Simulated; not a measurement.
# C₂H₂Br₂Cl₂: a spread of methods and bases, part 2 of 2

Gaussian basis; the settings change from run to run. The steps go on from the part before.

### Step 7. r2SCAN50/def2-TZVP

Set apart from the defaults: atoms shaken by 0.15 Å, a grid of angular degree 47, D3(BJ) dispersion.

The input, in.yaml:

```yaml
crystal:
  periodic: [false, false, false]
  atoms:
    - {symbol: Cl, position_ang: [-2.096405, -0.713028, -0.375802]}
    - {symbol: C, position_ang: [-0.469790, 0.223165, -0.659703]}
    - {symbol: Br, position_ang: [0.515558, -0.778715, -2.127933]}
    - {symbol: C, position_ang: [0.449077, -0.373481, 0.659293]}
    - {symbol: Cl, position_ang: [-0.811227, 0.224475, 1.996024]}
    - {symbol: Br, position_ang: [1.685242, 1.097210, 0.513568]}
    - {symbol: H, position_ang: [-0.550663, 0.962292, -0.894632]}
    - {symbol: H, position_ang: [0.455320, -1.032280, 0.653224]}
basis:
  gaussian: {orbitals: def2-TZVP, final_grid: {core_spheres: 20, valence_spheres: 16, degree: 47}}
hamiltonian: {xc: {name: r2SCAN50}, dispersion: d3bj}
output: {forces: true}
```

Command:

```bash
dft run in.yaml --threads 2 --pin off --events-out ev --progress --plain --max-ram 22528MiB --backend cpu
```

The program printed:

```text
Warning: the engine holds no damping parameters fitted to this dispersion correction and functional, so the run takes those fitted to r2scan50 beside the three-body term, which d3bj leaves out (hamiltonian.dispersion, under Limitations)
Functional definition: r2SCAN50
  name "r2SCAN50"
  cite "Bursch, Neugebauer, Ehlert & Grimme, J. Chem. Phys. 156, 134105 (2022) doi:10.1063/5.0086040"
  cite "Furness, Kaplan, Ning, Perdew & Sun, J. Phys. Chem. Lett. 11, 8208 (2020) doi:10.1021/acs.jpclett.0c02405"
  cite "Furness, Kaplan, Ning, Perdew & Sun, J. Phys. Chem. Lett. 11, 9248 (2020) doi:10.1021/acs.jpclett.0c03077"
  parent r2scan
  parameter a = 0.5
  parameter k0 = 0.174
  parameter k1 = 0.065
  parameter a1 = 4.9479
  exchange = (1 - a)*r2scan_x(k0 = k0, k1 = k1, a1 = a1) + a*exact_x
  correlation = r2scan_c
2018 factors; their error is unknown
mean field evaluation 1: about -167223.6958 eV, gradient 2.8e1 eV
mean field evaluation 2: about -167223.8344 eV, gradient 2.6e1 eV
mean field evaluation 4: about -167225.4286 eV, gradient 1.4e0 eV
mean field evaluation 8: about -167225.4321 eV, gradient 7.9e-2 eV
mean field evaluation 16: about -167227.3605 eV, gradient 2.4e-4 eV
mean field -167227.36046446 eV, -6145.4921462928 hartree, gradient 7.9e-5 eV, S^2 0.000000; 0 other end points of the search recorded, 0 dependent functions left out
the calculation of the forces begins
reference -167227.36047033 eV, -6145.4921465084 hartree; 59, 59 occupied and 185, 185 virtual orbitals, 2018 factors
Total energy: -167227.49167470 eV, -6145.4969681802 hartree
Atom 0 at    -2.096405    -0.713028    -0.375802 Å, force     1.442880     1.455345    -1.611519 eV/Å
Atom 1 at    -0.469790     0.223165    -0.659703 Å, force     3.245027   -33.644120     9.547143 eV/Å
Atom 2 at     0.515558    -0.778715    -2.127933 Å, force    -0.904587     1.002185     0.587441 eV/Å
Atom 3 at     0.449077    -0.373481     0.659293 Å, force    -6.820261    68.710168    -1.286005 eV/Å
Atom 4 at    -0.811227     0.224475     1.996024 Å, force     2.342744    -1.051370    -0.224988 eV/Å
Atom 5 at     1.685242     1.097210     0.513568 Å, force     1.246380    -1.388721     0.876942 eV/Å
Atom 6 at    -0.550663     0.962292    -0.894632 Å, force    -2.914116    26.906844    -7.479877 eV/Å
Atom 7 at     0.455320    -1.032280     0.653224 Å, force     2.361932   -61.990330    -0.409136 eV/Å
Dipole moment:     0.240953     0.120023    -0.035017 e Å
```

Run time: 18 s. Hardware: 2 threads of AMD EPYC 7R13, shared host; peak memory 1.2 GiB.

Largest force 69.060 eV/Å, dipole 1.30 D.

### Step 8. B3LYP5/def2-TZVPD

This run has the search for lower states set to full.

The input, in.yaml:

```yaml
crystal:
  periodic: [false, false, false]
  atoms:
    - {symbol: Cl, position_ang: [-1.906000, -0.842590, -0.629099]}
    - {symbol: C, position_ang: [-0.405507, 0.082267, -0.639509]}
    - {symbol: Br, position_ang: [0.696488, -0.490532, -2.126403]}
    - {symbol: C, position_ang: [0.341249, -0.094014, 0.674458]}
    - {symbol: Cl, position_ang: [-0.679013, 0.370124, 2.034823]}
    - {symbol: Br, position_ang: [1.956650, 0.975443, 0.683646]}
    - {symbol: H, position_ang: [-0.650298, 1.127201, -0.812289]}
    - {symbol: H, position_ang: [0.646451, -1.127908, 0.814384]}
basis:
  gaussian: {orbitals: def2-TZVPD}
hamiltonian: {xc: {name: B3LYP5}}
scf: {lower_state_search: full}
output: {forces: true}
```

Command:

```bash
dft run in.yaml --threads 2 --pin off --events-out ev --progress --plain --max-ram 22528MiB --backend cuda --devices 0, --max-vram 18GiB
```

The program printed:

```text
Functional definition: B3LYP5
  name "B3LYP5"
  cite "Stephens, Devlin, Chabalowski & Frisch, J. Phys. Chem. 98, 11623 (1994) doi:10.1021/j100096a001"
  cite "Becke, Phys. Rev. A 38, 3098 (1988) doi:10.1103/PhysRevA.38.3098"
  cite "Lee, Yang & Parr, Phys. Rev. B 37, 785 (1988) doi:10.1103/PhysRevB.37.785"
  cite "Vosko, Wilk & Nusair, Can. J. Phys. 58, 1200 (1980) doi:10.1139/p80-159"
  parameter a0 = 0.2
  parameter ax = 0.72
  parameter ac = 0.81
  exchange = (1 - a0 - ax)*slater_x + ax*b88_x + a0*exact_x
  correlation = (1 - ac)*vwn5_c + ac*lyp_c
1954 factors; their error is unknown
mean field evaluation 1: about -167231.6964 eV, gradient 3.9e1 eV
mean field evaluation 2: about -167224.1655 eV, gradient 6.7e1 eV
mean field evaluation 4: about -167234.9772 eV, gradient 1.5e0 eV
mean field evaluation 8: about -167234.9837 eV, gradient 1.9e-2 eV
mean field evaluation 16: about -167235.5136 eV, gradient 1.4e-4 eV
mean field -167235.51356134 eV, -6145.7917670766 hartree, gradient 3.7e-5 eV, S^2 0.000000; 0 other end points of the search recorded, 0 dependent functions left out
the calculation of the forces begins
reference -167235.51387627 eV, -6145.7917786504 hartree; 59, 59 occupied and 239, 239 virtual orbitals, 1954 factors
Total energy: -167235.51387627 eV, -6145.7917786504 hartree
Atom 0 at    -1.906000    -0.842590    -0.629099 Å, force    -0.469232    -0.243588    -0.044635 eV/Å
Atom 1 at    -0.405507     0.082267    -0.639509 Å, force     0.021724     0.331267     0.103728 eV/Å
Atom 2 at     0.696488    -0.490532    -2.126403 Å, force     0.250114    -0.139238    -0.454956 eV/Å
Atom 3 at     0.341249    -0.094014     0.674458 Å, force     0.017098    -0.324192    -0.124845 eV/Å
Atom 4 at    -0.679013     0.370124     2.034823 Å, force    -0.267303     0.108969     0.445196 eV/Å
Atom 5 at     1.956650     0.975443     0.683646 Å, force     0.460209     0.269058     0.068650 eV/Å
Atom 6 at    -0.650298     1.127201    -0.812289 Å, force     0.008603    -0.064106     0.009695 eV/Å
Atom 7 at     0.646451    -1.127908     0.814384 Å, force    -0.021213     0.061829    -0.002833 eV/Å
Dipole moment:     0.021623     0.003952    -0.011758 e Å
```

It took 3.7 s on 1 × H100 (card shared with other runs) with 2 threads of AMD EPYC 7R13, shared host; peak host memory 1 GiB.

Largest force 0.538 eV/Å, dipole 0.12 D.

### Step 9. SVWN5/6-31G

Set apart from the defaults: density fitting with def2-universal-jkfit, the search for lower states set to light.

Edit in.yaml of step 8 so:

```diff
@@ -12,5 +12,5 @@
 basis:
-  gaussian: {orbitals: def2-TZVPD}
-hamiltonian: {xc: {name: B3LYP5}}
-scf: {lower_state_search: full}
+  gaussian: {orbitals: 6-31G, fitting: {mean_field: def2-universal-jkfit}}
+hamiltonian: {xc: {name: SVWN5}}
+scf: {lower_state_search: light}
 output: {forces: true}
```

Command:

```bash
dft run in.yaml --threads 2 --pin off --events-out ev --progress --plain --max-ram 22528MiB --backend cpu
```

The program printed:

```text
Functional definition: SVWN5
  name "SVWN5"
  cite "Dirac, Proc. Camb. Phil. Soc. 26, 376 (1930) doi:10.1017/S0305004100016108"
  cite "Slater, Phys. Rev. 81, 385 (1951) doi:10.1103/PhysRev.81.385"
  cite "Vosko, Wilk & Nusair, Can. J. Phys. 58, 1200 (1980) doi:10.1139/p80-159"
  exchange = slater_x
  correlation = vwn5_c
974 factors; integrals over basis functions are off by at most 3.8e-2 eV
mean field evaluation 1: about -166926.9765 eV, gradient 2.8e1 eV
mean field evaluation 2: about -166923.1672 eV, gradient 4.6e1 eV
mean field evaluation 4: about -166928.7879 eV, gradient 1.2e0 eV
mean field evaluation 8: about -166928.7942 eV, gradient 4.5e-2 eV
mean field -166928.79421114 eV, -6134.5200388588 hartree, gradient 4.4e-6 eV, S^2 0.000000; 0 other end points of the search recorded, 0 dependent functions left out
the calculation of the forces begins
reference -166928.79424074 eV, -6134.5200399464 hartree; 59, 59 occupied and 47, 47 virtual orbitals, 974 factors
Total energy: -166928.79424074 eV, -6134.5200399464 hartree
Atom 0 at    -1.906000    -0.842590    -0.629099 Å, force    -1.484522    -0.860294     0.071956 eV/Å
Atom 1 at    -0.405507     0.082267    -0.639509 Å, force     1.086973     0.429348     0.606012 eV/Å
Atom 2 at     0.696488    -0.490532    -2.126403 Å, force     0.521662    -0.188568    -0.581970 eV/Å
Atom 3 at     0.341249    -0.094014     0.674458 Å, force     0.170754    -0.199493    -1.289966 eV/Å
Atom 4 at    -0.679013     0.370124     2.034823 Å, force    -1.044790     0.398010     1.303509 eV/Å
Atom 5 at     1.956650     0.975443     0.683646 Å, force     0.687641     0.409585    -0.075677 eV/Å
Atom 6 at    -0.650298     1.127201    -0.812289 Å, force    -0.055630     0.499765    -0.010430 eV/Å
Atom 7 at     0.646451    -1.127908     0.814384 Å, force     0.117911    -0.488353    -0.023434 eV/Å
Dipole moment:     0.045588     0.008333    -0.024790 e Å
```

Wall time 0.96 s (2 threads of AMD EPYC 7R13, shared host).

Largest force 1.717 eV/Å, dipole 0.25 D.

### Step 10. rPW86-PBE/def2-TZVP

This run has multiplicity 3, density fitting with cc-pVTZ-jkfit.

Edit in.yaml of step 9 so:

```diff
@@ -12,5 +12,4 @@
 basis:
-  gaussian: {orbitals: 6-31G, fitting: {mean_field: def2-universal-jkfit}}
-hamiltonian: {xc: {name: SVWN5}}
-scf: {lower_state_search: light}
-output: {forces: true}
+  gaussian: {orbitals: def2-TZVP, fitting: {mean_field: cc-pVTZ-jkfit}}
+magnetization: {spin_polarized: true, initial_magnetization: 2}
+hamiltonian: {xc: {name: rPW86-PBE}}
```

Same command.

The program printed:

```text
Functional definition: rPW86-PBE
  name "rPW86-PBE"
  cite "Murray, Lee & Langreth, J. Chem. Theory Comput. 5, 2754 (2009) doi:10.1021/ct900365q"
  cite "Perdew, Burke & Ernzerhof, Phys. Rev. Lett. 77, 3865 (1996) doi:10.1103/PhysRevLett.77.3865"
  parent pbe
  exchange = rpw86_x
  correlation = pbe_c
874 factors; integrals over basis functions are off by at most 3.7e-1 eV
mean field evaluation 1: about -167300.3158 eV, gradient 5.2e1 eV
mean field evaluation 2: about -167229.0322 eV, gradient 1.2e2 eV
mean field evaluation 4: about -167305.9319 eV, gradient 2.7e1 eV
mean field evaluation 8: about -167311.1799 eV, gradient 1.2e1 eV
mean field evaluation 16: about -167311.9137 eV, gradient 2.7e-5 eV
mean field evaluation 32: about -167310.8905 eV, gradient 5.3e0 eV
mean field evaluation 64: about -167311.3104 eV, gradient 6.0e0 eV
mean field evaluation 96: about -167311.3272 eV, gradient 2.2e0 eV
mean field -167311.91369989 eV, -6148.5994203826 hartree, gradient 7.2e-7 eV, S^2 2.002136; 10 other end points of the search recorded, 0 dependent functions left out
reference -167311.91380453 eV, -6148.5994242280 hartree; 60, 58 occupied and 184, 186 virtual orbitals, 874 factors
Total energy: -167311.91380453 eV, -6148.5994242280 hartree
```

Wall time 71 s (2 threads of AMD EPYC 7R13, shared host); peak memory 0.81 GiB.

⟨S²⟩ 2.002.

### Step 11. The runs in one table

| level | charge | multiplicity | geometry | functions | energy (eV) | time |
| --- | --- | --- | --- | --- | --- | --- |
| CAM-B3LYP/aug-cc-pVTZ | 0 | 1 | relaxed | 356 | -167255.375 | 3.3 s |
| RPA/def2-mTZVPP | 0 | 1 | relaxed | 174 | -167132.584 | 11 s |
| B2PLYP/6-31G* | 1 | 2 | shaken, point charge | 142 | -167173.604 | 33 s |
| B3LYP5/cc-pVDZ | 0 | 1 | relaxed | 128 | -167232.615 | 3 s |
| HF/def2-TZVPP | -1 | 2 | relaxed | 270 | -167096.734 | 1.7 min |
| r2SCAN50/def2-TZVP | 0 | 1 | shaken | 244 | -167227.492 | 18 s |
| B3LYP5/def2-TZVPD | 0 | 1 | relaxed | 298 | -167235.514 | 3.7 s |
| SVWN5/6-31G | 0 | 1 | relaxed | 106 | -166928.794 | 0.96 s |
| rPW86-PBE/def2-TZVP | 0 | 3 | relaxed | 244 | -167311.914 | 71 s |

### Step 12. Outcome

This closing draws on all 2 parts.

| quantity | value |
| --- | --- |
| runs | 9 |
| quickest | SVWN5/6-31G, 0.96 s |
| slowest | HF/def2-TZVPP, 1.7 min |
| spread of total energies, same state and geometry | 326.6 eV |
| dipole, same state and geometry | 0.12 to 0.25 D |

HF/def2-TZVPP took 109 times as long as SVWN5/6-31G. The jobs differ in tasks and options as well as level. Total energies at one charge and spin differ by 327 eV between levels, so only differences within one level mean anything. At the PBE0-D4/def2-TZVP geometry and in the same state, runs without warnings or point charges leave forces up to 1.72 eV/Å (SVWN5/6-31G), against 69.1 eV/Å where the atoms were moved.
